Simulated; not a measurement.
# CuI: stress in a strained cell

CuI is deformed so: equal xx and yy strain of +1 %. What stress and forces result, by LAPW, PAW and all-electron datasets made for the crystal?

Method: DFT PBE, scalar-relativistic.

## Step 1: The system as given

The structure is hexagonal, space group P6_3mc (No. 186). The conventional cell has a = 4.310 Å, b = 4.310 Å, c = 7.090 Å, α = 90.00°, β = 90.00°, γ = 120.00°. Around Cu (site symmetry 3m) lie 4 I at 2.62 to 2.73 Å. Around I (site symmetry 3m) lie 4 Cu at 2.62 to 2.73 Å.

As a file:

```
Cu I
1.0
     4.31000    0.00000    0.00000
    -2.15500    3.73257    0.00000
     0.00000    0.00000    7.09000
Cu I
2 2
Cartesian
  0.0000 2.4884 0.0000
  2.1550 1.2442 3.5450
  0.0000 2.4884 2.7296
  2.1550 1.2442 6.2747
```

Atoms are numbered in the order of the input: Cu1, Cu2, I3, I4.

## Step 2: The deformed structure

Space group P6_3mc before, P6_3mc after.

## Step 3: LAPW, all electrons

input.yaml

```yaml
crystal:
  lattice:
    - [4.3531002229, 0.0, 0.0]
    - [-2.1765501115, 3.7698953782, 0.0]
    - [0.0, 0.0, 7.09]
  atoms:
    - { symbol: Cu, position: [0.3333333333, 0.6666666667, 0.0] }
    - { symbol: Cu, position: [0.6666666667, 0.3333333333, 0.5] }
    - { symbol: I, position: [0.3333333333, 0.6666666667, 0.385] }
    - { symbol: I, position: [0.6666666667, 0.3333333333, 0.885] }
kpoints:
  mp_grid: { grid: [11, 11, 6] }
  band_path:
    path:
      - [0.0, 0.0, 0.0]
      - [0.5, 0.0, 0.0]
      - [0.3333333333, 0.3333333333, 0.0]
      - [0.0, 0.0, 0.0]
      - [0.0, 0.0, 0.5]
      - [0.5, 0.0, 0.5]
      - [0.3333333333, 0.3333333333, 0.5]
      - [0.0, 0.0, 0.5]
      - [0.5, 0.0, 0.5]
    npoints: 5
scf:
  occupations: { method: fermi_dirac, width: 0.03 }
hamiltonian:
  xc: pbe
  pseudopotentials: { kind: all_electron, lapw: { basis_error: 0.001 } }
output:
  forces: true
  stress: true
  eigenvalues: true
```

The run is started by

```sh
> dft run input.yaml --threads 1 --pin off --max-ram 4096MiB --backend cpu --events-out ev --progress --plain --runs-dir out
```

The log of the run:

```text
LAPW: plane waves up to 8.544 Å⁻¹, error target 1.0e-3 eV per atom; small_component_spin mean_spin; Cu in spheres of 1.310 Å, 19 of its electrons in bands, Dirac shells []; I in spheres of 1.333 Å, 25 of its electrons in bands, Dirac shells []
Engine: dft
Pseudopotentials: kind: all_electron
Pseudopotential: Cu, LAPW, valence charge 19, Koelling and Harmon's equation, gaussian nucleus
Pseudopotential: I, LAPW, valence charge 25, Koelling and Harmon's equation, gaussian nucleus
Functional definition: PBE
  parameter kappa = 0.804
  parameter beta = 0.06672455060314922
  exchange = pbe_x(kappa = kappa, mu = beta*pi^2/3)
  correlation = pbe_c(beta = beta)
Crystal: 4 atoms, lattice volume = 116.352 Å³
Basis set: ecut = 278.1155550844035 eV, 1237 PW (Γ), exchange–correlation at level 2
Bands: 53, of which v1, the nominal top of the filled ones, is band 44 counted from 1 (43 counted from 0)
Symmetry: 12 space group operations
Space group: P63mc (ITA 186), of the structure as read, at distance tolerance 4.9e-5 Å
k-points: 64 of 726 (time reversal used)
Non-local potential: Cu, projectors of the file, none
Non-local potential: I, projectors of the file, none
Initial density: superposition of atomic densities (chi_scale 0.1, normalization cell, long waves kept (reshape's long-wave potential 0.00 eV rms))
Initial wavefunctions: plane waves of lowest kinetic energy (no species holds an atomic orbital)
Functional: x = pbe(κ = 0.804, μ = 0.2195149727645171), c = pbe(β = 0.06672455060314922)
iter 1 solved again at ethr=3.14e-4 eV; its pass at ethr=1.00e-1 eV (dr2=2.76e-1 eV) is discarded
SCF iter   1: F=—  HF=-477353.269006 eV  |F-HF|=—  |Δ(HF+E_count)|=         —  Δρ=1.55e-2  dr2=2.78e-1  ethr=3.14e-4  ⟨swp⟩=2.8  Hψ=22733  notcnv=0
preconditioner: auto → Resta (q_TF=auto, 2.604 Å⁻¹)  ε∞=6.7  [insulator: Δε(μ)=0.402 eV  Ē_g=8.658 eV  σ=0.030 eV  W_gap=1.00  n_scr=34 (ndim 8)  ℏωp=20.7 eV  f_vac=0.220  D(μ)=0.00/eV (n_scr^D=0)  ε∞_Penn≈6.7]
SCF iter   2: F=—  HF=-477353.796712 eV  |F-HF|=—  |Δ(HF+E_count)|=   5.28e-1  Δρ=1.06e-2  dr2=2.30e-1  ethr=3.14e-4  ⟨swp⟩=3.0  Hψ=11826  notcnv=0
SCF iter   3: F=—  HF=-477352.953066 eV  |F-HF|=—  |Δ(HF+E_count)|=   8.44e-1  Δρ=6.80e-3  dr2=6.84e-2  ethr=2.62e-4  ⟨swp⟩=3.0  Hψ=10928  notcnv=0
SCF iter   4: F=—  HF=-477352.887606 eV  |F-HF|=—  |Δ(HF+E_count)|=   6.55e-2  Δρ=2.86e-3  dr2=1.15e-2  ethr=7.77e-5  ⟨swp⟩=3.0  Hψ=10855  notcnv=0
iter 5 solved again at ethr=9.80e-7 eV; its pass at ethr=1.30e-5 eV (dr2=8.63e-4 eV) is discarded
SCF iter   5: F=—  HF=-477352.882951 eV  |F-HF|=—  |Δ(HF+E_count)|=         —  Δρ=6.16e-4  dr2=8.60e-4  ethr=9.80e-7  ⟨swp⟩=2.0  Hψ=16715  notcnv=0
the basis was enlarged: its passes take 236.6 KiB over the memory plan, 1 of 1 planned eigensolver slots
SCF iter   6: F=—  HF=-477352.883780 eV  |F-HF|=—  |Δ(HF+E_count)|=   8.30e-4  Δρ=2.72e-4  dr2=2.00e-4  ethr=9.78e-7  ⟨swp⟩=3.0  Hψ=10522  notcnv=0
SCF iter   7: F=—  HF=-477352.883813 eV  |F-HF|=—  |Δ(HF+E_count)|=   3.26e-5  Δρ=1.76e-4  dr2=7.77e-5  ethr=2.27e-7  ⟨swp⟩=3.0  Hψ=9887  notcnv=0
SCF iter   8: F=—  HF=-477352.883890 eV  |F-HF|=—  |Δ(HF+E_count)|=   7.68e-5  Δρ=3.76e-5  dr2=3.63e-6  ethr=8.83e-8  ⟨swp⟩=3.0  Hψ=10662  notcnv=0
SCF iter   9: F=—  HF=-477352.883896 eV  |F-HF|=—  |Δ(HF+E_count)|=   6.48e-6  Δρ=1.29e-5  dr2=2.54e-7  ethr=4.12e-9  ⟨swp⟩=3.0  Hψ=10780  notcnv=0
SCF iter  10: F=—  HF=-477352.883897 eV  |F-HF|=—  |Δ(HF+E_count)|=   7.87e-7  Δρ=4.42e-6  dr2=3.57e-8  ethr=2.88e-10  ⟨swp⟩=3.0  Hψ=10774  notcnv=0
SCF iter  11: F=-477352.883897 eV  HF=-477352.883897 eV  |F-HF|=5.82e-11  |Δ(HF+E_count)|=   3.20e-8  Δρ=1.08e-6  dr2=2.69e-9  ethr=4.06e-11  ⟨swp⟩=3.0  Hψ=10865  notcnv=0
SCF 1 converged in 11 iterations: F = -477352.883897 eV  dr2 = 2.69e-9
NSCF: frozen V_eff on 41 k-points
SCF converged after 11 iterations
Free energy (F): -477352.883897 eV
Harris-Foulkes:  -477352.883897 eV  (|F-HF|=5.82e-11)
Internal energy: -477352.883897 eV  (E = F + TS)
E sigma→0 (E₀):  -477352.883897 eV
Fermi energy:    9.196338 eV
--- Per-component energies (eV) ---
  E_band       = -3729.829318
  E_kinetic    = 501500.852617
  E_xc         = -13563.291160
  E_electrostatic = -965290.445354  (all electrons and nuclei)
  E_smearing   = -0.000000  (= −TS)
  E_closure    = 0.000000  (closes the sum)
  E_atoms      = -477341.821958  (free atoms, spherical and without spin; not in F)
  Σ components = -477352.883897   (vs F -477352.883897, Δ=0.00e0)
  Basis errors (estimates in eV, not in F): energy 4.4e-4 per atom: plane waves 4.0e-4 (2.3e-4 summed), levels above the bands 9.2e-107, relativity 5.3e-8, radial functions 4.2e-5, core shells 7.8e-9; eigenvalues (radial functions only) 9.2e-7; not estimated: angular momenta, meshes, grids; target (lapw.basis_error) 1.0e-3; muffin-tin radii Cu 1.310 Å, I 1.333 Å
--- Forces (eV/Å), atoms counted from 1 ---
  atom   1  Cu     0.00000000    -0.00000000     0.11180258
  atom   2  Cu    -0.00000000     0.00000000     0.11180258
  atom   3  I      0.00000000    -0.00000000    -0.11180372
  atom   4  I     -0.00000000     0.00000000    -0.11180372
  max |Σ_I F_I| component: 2.27e-6 eV/Å
--- Stress (GPa, compression-positive) ---
       -1.074794      -0.000000       0.000000
       -0.000000      -1.074794      -0.000000
        0.000000      -0.000000      -1.262464
  P = ⅓ Tr σ = -1.1374 GPa (-11.374 kbar)
--- Band table (eV; the first three rows and the last of 64) ---
  k-point 0: bands = ["-167.2251", "-167.2251", "-114.2186", "-114.2186", "-114.2186", "-114.2186", "-114.2108", "-114.2108", "-102.6907", "-102.6907", "-60.1118", "-60.1118", "-60.1117", "-60.1117", "-60.0976", "-60.0975", "-37.0111", "-37.0111", "-37.0111", "-37.0111", "-37.0017", "-37.0017", "-37.0017", "-37.0017", "-37.0014", "-37.0014", "-5.1802", "-4.6892", "3.3859", "5.0764", "5.0764", "5.1342", "5.1342", "5.3073", "6.9025", "6.9025", "7.0068", "7.0068", "7.0588", "8.0648", "8.0648", "8.5114", "8.6466", "8.6466", "9.7028", "10.4740", "13.4997", "13.4997", "13.7637", "14.5656", "14.5656", "16.3047", "16.6650"]
  k-point 1: bands = ["-167.2251", "-167.2251", "-114.2186", "-114.2186", "-114.2186", "-114.2186", "-114.2108", "-114.2108", "-102.6907", "-102.6907", "-60.1118", "-60.1118", "-60.1117", "-60.1117", "-60.0976", "-60.0975", "-37.0111", "-37.0111", "-37.0111", "-37.0111", "-37.0017", "-37.0017", "-37.0017", "-37.0017", "-37.0014", "-37.0014", "-5.1505", "-4.7259", "3.4993", "5.0792", "5.0792", "5.1292", "5.1292", "5.1575", "6.9117", "6.9117", "7.0025", "7.0025", "7.1127", "8.0986", "8.0986", "8.2256", "8.6023", "8.6023", "10.1055", "10.5241", "13.5336", "13.5336", "13.5621", "14.4372", "14.4372", "15.8430", "16.7041"]
  k-point 2: bands = ["-167.2251", "-167.2251", "-114.2186", "-114.2186", "-114.2186", "-114.2186", "-114.2108", "-114.2108", "-102.6907", "-102.6907", "-60.1117", "-60.1117", "-60.1117", "-60.1117", "-60.0976", "-60.0975", "-37.0111", "-37.0111", "-37.0111", "-37.0111", "-37.0017", "-37.0017", "-37.0016", "-37.0016", "-37.0015", "-37.0015", "-5.0673", "-4.8228", "3.8168", "4.7669", "5.0876", "5.0876", "5.1164", "5.1164", "6.9355", "6.9355", "6.9884", "6.9884", "7.2666", "7.8233", "8.1946", "8.1946", "8.4854", "8.4854", "10.6608", "10.6613", "13.4214", "13.6493", "13.6493", "14.1522", "14.1522", "14.8847", "16.9242"]
  k-point 63: bands = ["-167.2251", "-167.2251", "-114.2186", "-114.2186", "-114.2186", "-114.2186", "-114.2108", "-114.2108", "-102.6907", "-102.6907", "-60.1118", "-60.1118", "-60.1118", "-60.1118", "-60.0975", "-60.0975", "-37.0110", "-37.0110", "-37.0109", "-37.0109", "-37.0017", "-37.0017", "-37.0016", "-37.0016", "-37.0013", "-37.0013", "-4.5610", "-4.5610", "3.4720", "3.4720", "4.4436", "4.4436", "5.2880", "5.2880", "6.8526", "6.8526", "7.0100", "7.0100", "7.1221", "7.1221", "7.2556", "7.2556", "7.6831", "7.6831", "11.8710", "11.8710", "13.7477", "13.7477", "14.2225", "14.2225", "16.1078", "16.1078", "16.9766"]
```

Wall time 4.3 min (1 thread of Arm Neoverse V1, shared host); peak memory 0.75 GiB.

Read from it: pressure -1.14 GPa; gap 1.06 eV, direct at Γ; largest force 0.112 eV/Å.

## Step 4: Frozen-core PAW

input.yaml

```yaml
crystal:
  lattice:
    - [4.3531002229, 0.0, 0.0]
    - [-2.1765501115, 3.7698953782, 0.0]
    - [0.0, 0.0, 7.09]
  atoms:
    - { symbol: Cu, position: [0.3333333333, 0.6666666667, 0.0] }
    - { symbol: Cu, position: [0.6666666667, 0.3333333333, 0.5] }
    - { symbol: I, position: [0.3333333333, 0.6666666667, 0.385] }
    - { symbol: I, position: [0.6666666667, 0.3333333333, 0.885] }
kpoints:
  mp_grid: { grid: [11, 11, 6] }
scf:
  occupations: { method: fermi_dirac, width: 0.03 }
hamiltonian:
  xc: pbe
  pseudopotentials: { kind: paw }
output:
  forces: true
  stress: true
  eigenvalues: true
  efg: { contact_densities: true }
```

The run is started by

```sh
> dft run input.yaml --threads 1 --pin off --max-ram 4096MiB --backend cpu --events-out ev --progress --plain --runs-dir out
```

The log of the run:

```text
I: output.efg is read without spin–orbit coupling, which moves field gradients at and beside such atoms by some per cent and up to a factor of two; PAW files take it under magnetization.noncollinear and magnetization.spin_orbit
[... 1 set-up line as earlier in the session ...]
Pseudopotentials: kind: paw
Pseudopotential: Cu, paw, valence charge 19, recommended cutoff 420 eV (normal)
Pseudopotential: I, paw, valence charge 17, recommended cutoff 420 eV (normal)
[... 5 set-up lines as earlier in the session ...]
Crystal: 4 atoms, lattice volume = 116.352 Å³
Basis set: ecut = 420 eV, 2297 PW (Γ), exchange–correlation on 60×60×96 points (8 copies of the dense FFT grid, shifted against one another)
Bands: 44, of which v1, the nominal top of the filled ones, is band 36 counted from 1 (35 counted from 0)
[... 2 set-up lines as earlier in the session ...]
k-points: 64 of 726 (time reversal used)
Non-local potential: Cu, projectors of the file, l = 0: 3, l = 1: 2, l = 2: 3, l = 3: 1
Non-local potential: I, projectors of the file, l = 0: 2, l = 1: 2, l = 2: 2, l = 3: 2
PAW form: soft (Blöchl's): semilocal exchange-correlation on the pseudo side does not see the compensation charge
PAW one-centre angular grid: Cu, 590 points (default); XC on 64 Gauss nodes
PAW one-centre angular grid: I, 590 points (default); XC on 64 Gauss nodes
Initial density: superposition of atomic densities (neutral atoms: chi_scale 0, normalization atom), corrected by the library's trained network
Initial wavefunctions: pseudopotential atomic-orbital guess
[... 1 set-up line as earlier in the session ...]
SCF iter   1: F=—  HF=-28276.696481 eV  |F-HF|=—  |Δ(HF+E_count)|=         —  Δρ=1.25e-3  dr2=1.42e-3  ethr=1.77e-3  ⟨swp⟩=7.8  Hψ=12510  notcnv=0  defer=20
preconditioner: auto → Resta (q_TF=auto, 2.519 Å⁻¹)  ε∞=6.6  [insulator: Δε(μ)=1.065 eV  Ē_g=8.760 eV  σ=0.030 eV  W_gap=1.00  n_scr=34 (ndim 8)  ℏωp=20.7 eV  f_vac=0.190  D(μ)=0.00/eV (n_scr^D=0)  ε∞_Penn≈6.6]
SCF iter   2: F=—  HF=-28276.697301 eV  |F-HF|=—  |Δ(HF+E_count)|=   8.20e-4  Δρ=1.27e-3  dr2=1.14e-3  ethr=1.97e-6  ⟨swp⟩=2.6  Hψ=5413  notcnv=0  defer=128
SCF iter   3: F=—  HF=-28276.697057 eV  |F-HF|=—  |Δ(HF+E_count)|=   2.44e-4  Δρ=3.42e-4  dr2=2.47e-4  ethr=1.59e-6  ⟨swp⟩=2.0  Hψ=3440  notcnv=0  defer=69
automatic band count: iteration 3 solves 43 bands in place of 44: the levels show a gap, and the empty bands left out lie too high to hold charge; the band table lists the bands solved (type scf.n_extra_bands for more)
SCF iter   4: F=—  HF=-28276.697074 eV  |F-HF|=—  |Δ(HF+E_count)|=   1.71e-5  Δρ=1.11e-4  dr2=1.87e-5  ethr=3.43e-7  ⟨swp⟩=2.0  Hψ=3799  notcnv=0  defer=69
SCF iter   5: F=—  HF=-28276.697096 eV  |F-HF|=—  |Δ(HF+E_count)|=   2.21e-5  Δρ=4.87e-5  dr2=5.01e-6  ethr=2.60e-8  ⟨swp⟩=2.2  Hψ=4410  notcnv=0  defer=69
SCF iter   6: F=—  HF=-28276.697102 eV  |F-HF|=—  |Δ(HF+E_count)|=   5.82e-6  Δρ=2.68e-5  dr2=8.90e-7  ethr=6.95e-9  ⟨swp⟩=2.0  Hψ=3799  notcnv=0  defer=69
SCF iter   7: F=—  HF=-28276.697103 eV  |F-HF|=—  |Δ(HF+E_count)|=   9.53e-7  Δρ=1.72e-5  dr2=2.18e-7  ethr=1.24e-9  ⟨swp⟩=2.0  Hψ=3747  notcnv=0  defer=69
SCF iter   8: F=-28276.697103 eV  HF=-28276.697103 eV  |F-HF|=8.39e-9  |Δ(HF+E_count)|=   7.40e-8  Δρ=2.25e-6  dr2=7.69e-9  ethr=1.39e-10  ⟨swp⟩=9.9  Hψ=11993  notcnv=0
SCF 1 converged in 8 iterations: F = -28276.697103 eV  dr2 = 7.69e-9
SCF converged after 8 iterations
Free energy (F): -28276.697103 eV
Harris-Foulkes:  -28276.697103 eV  (|F-HF|=8.39e-9)
Internal energy: -28276.697103 eV  (E = F + TS)
E sigma→0 (E₀):  -28276.697103 eV
Fermi energy:    8.107393 eV
--- Per-component energies (eV) ---
  E_band       = -1768.711654
  E_kinetic    = 977.664510
  E_local      = -15478.902264  (includes V_loc(G=0)·N_el)
  E_nonlocal   = 628.841402
  E_hartree    = 7186.342143
  E_xc         = -429.552575
  E_vxc        = -480.802950  (∫ρ·V_xc dr)
  E_paw        = -12986.208764  (= ΣΔE_a)
  E_vpaw       = -1788.194455  (= ΣTr[D̂ρ^β])
  E_aug_tail   = 0.000465  (compensation charges beyond the density's cutoff)
  E_ewald      = -8174.882021
  E_smearing   = -0.000000  (= −TS)
  E_closure    = 0.000000  (closes the sum)
  Σ components = -28276.697103   (vs F -28276.697103, Δ=0.00e0)
--- Forces (eV/Å), atoms counted from 1 ---
  atom   1  Cu    -0.00000000     0.00000000     0.11159387
  atom   2  Cu     0.00000000    -0.00000000     0.11159387
  atom   3  I     -0.00000000     0.00000000    -0.11158956
  atom   4  I      0.00000000    -0.00000000    -0.11158956
  max |Σ_I F_I| component: 8.63e-6 eV/Å
--- Stress (GPa, compression-positive) ---
       -1.084812      -0.000000       0.000000
       -0.000000      -1.084812       0.000000
        0.000000       0.000000      -1.271111
  P = ⅓ Tr σ = -1.1469 GPa (-11.469 kbar)
--- PAW observables at the nuclei: V_zz in 10²¹ V/m², potentials from the cell's mean, atoms counted from 1 ---
  atom   1  Cu V_zz =    +0.562353   η = 0.0000   by run symmetry: allowed
            electrostatic potential = -3754.901899 V   contact ρ = 147542.681550 e/Å³
  atom   2  Cu V_zz =    +0.562353   η = 0.0000   by run symmetry: allowed
            electrostatic potential = -3754.901899 V   contact ρ = 147542.681550 e/Å³
  atom   3  I  V_zz =    -3.259895   η = 0.0000   by run symmetry: allowed
            electrostatic potential = -8887.176652 V   contact ρ = 1603921.681462 e/Å³
  atom   4  I  V_zz =    -3.259895   η = 0.0000   by run symmetry: allowed
            electrostatic potential = -8887.176652 V   contact ρ = 1603921.681462 e/Å³
--- Band table (eV; the first three rows and the last of 64) ---
  k-point 0: bands = ["-103.7798", "-103.7798", "-61.2007", "-61.2007", "-61.2007", "-61.2007", "-61.1850", "-61.1849", "-38.0989", "-38.0989", "-38.0989", "-38.0989", "-38.0888", "-38.0888", "-38.0885", "-38.0885", "-38.0883", "-38.0883", "-6.2682", "-5.7766", "2.2964", "3.9870", "3.9870", "4.0451", "4.0451", "4.2187", "5.8129", "5.8129", "5.9175", "5.9175", "5.9696", "6.9752", "6.9752", "7.4230", "7.5575", "7.5575", "8.6139", "9.3850", "12.4096", "12.4096", "12.6737", "13.4757", "13.4757"]
  k-point 1: bands = ["-103.7798", "-103.7798", "-61.2007", "-61.2007", "-61.2007", "-61.2007", "-61.1849", "-61.1849", "-38.0989", "-38.0989", "-38.0989", "-38.0989", "-38.0888", "-38.0888", "-38.0885", "-38.0885", "-38.0883", "-38.0883", "-6.2384", "-5.8133", "2.4099", "3.9899", "3.9899", "4.0401", "4.0401", "4.0689", "5.8222", "5.8222", "5.9131", "5.9131", "6.0236", "7.0090", "7.0090", "7.1370", "7.5132", "7.5132", "9.0168", "9.4351", "12.4436", "12.4436", "12.4723", "13.3474", "13.3474"]
  k-point 2: bands = ["-103.7799", "-103.7798", "-61.2007", "-61.2007", "-61.2007", "-61.2007", "-61.1850", "-61.1849", "-38.0989", "-38.0989", "-38.0989", "-38.0989", "-38.0887", "-38.0887", "-38.0886", "-38.0886", "-38.0883", "-38.0883", "-6.1552", "-5.9104", "2.7276", "3.6782", "3.9983", "3.9983", "4.0273", "4.0273", "5.8459", "5.8459", "5.8990", "5.8990", "6.1775", "6.7345", "7.1051", "7.1051", "7.3962", "7.3962", "9.5719", "9.5722", "12.3321", "12.5595", "12.5595", "13.0625", "13.0625"]
  k-point 63: bands = ["-103.7798", "-103.7798", "-61.2007", "-61.2007", "-61.2007", "-61.2007", "-61.1849", "-61.1849", "-38.0988", "-38.0988", "-38.0987", "-38.0987", "-38.0888", "-38.0888", "-38.0887", "-38.0887", "-38.0880", "-38.0880", "-5.6482", "-5.6482", "2.3826", "2.3826", "3.3541", "3.3541", "4.1989", "4.1989", "5.7623", "5.7623", "5.9206", "5.9206", "6.0323", "6.0323", "6.1662", "6.1662", "6.5939", "6.5939", "10.7815", "10.7815", "12.6593", "12.6593", "13.1336", "13.1336", "15.0184"]
```

It took 34 s on 1 thread of Arm Neoverse V1, shared host; peak memory 0.51 GiB.

In short: pressure -1.15 GPa; gap on the k mesh 1.06 eV; largest force 0.112 eV/Å; Vzz Cu1 0.56 (η = 0.00), I3 -3.26 (η = 0.00) (10²¹ V/m²).

(Continued in part 2 of 2.)
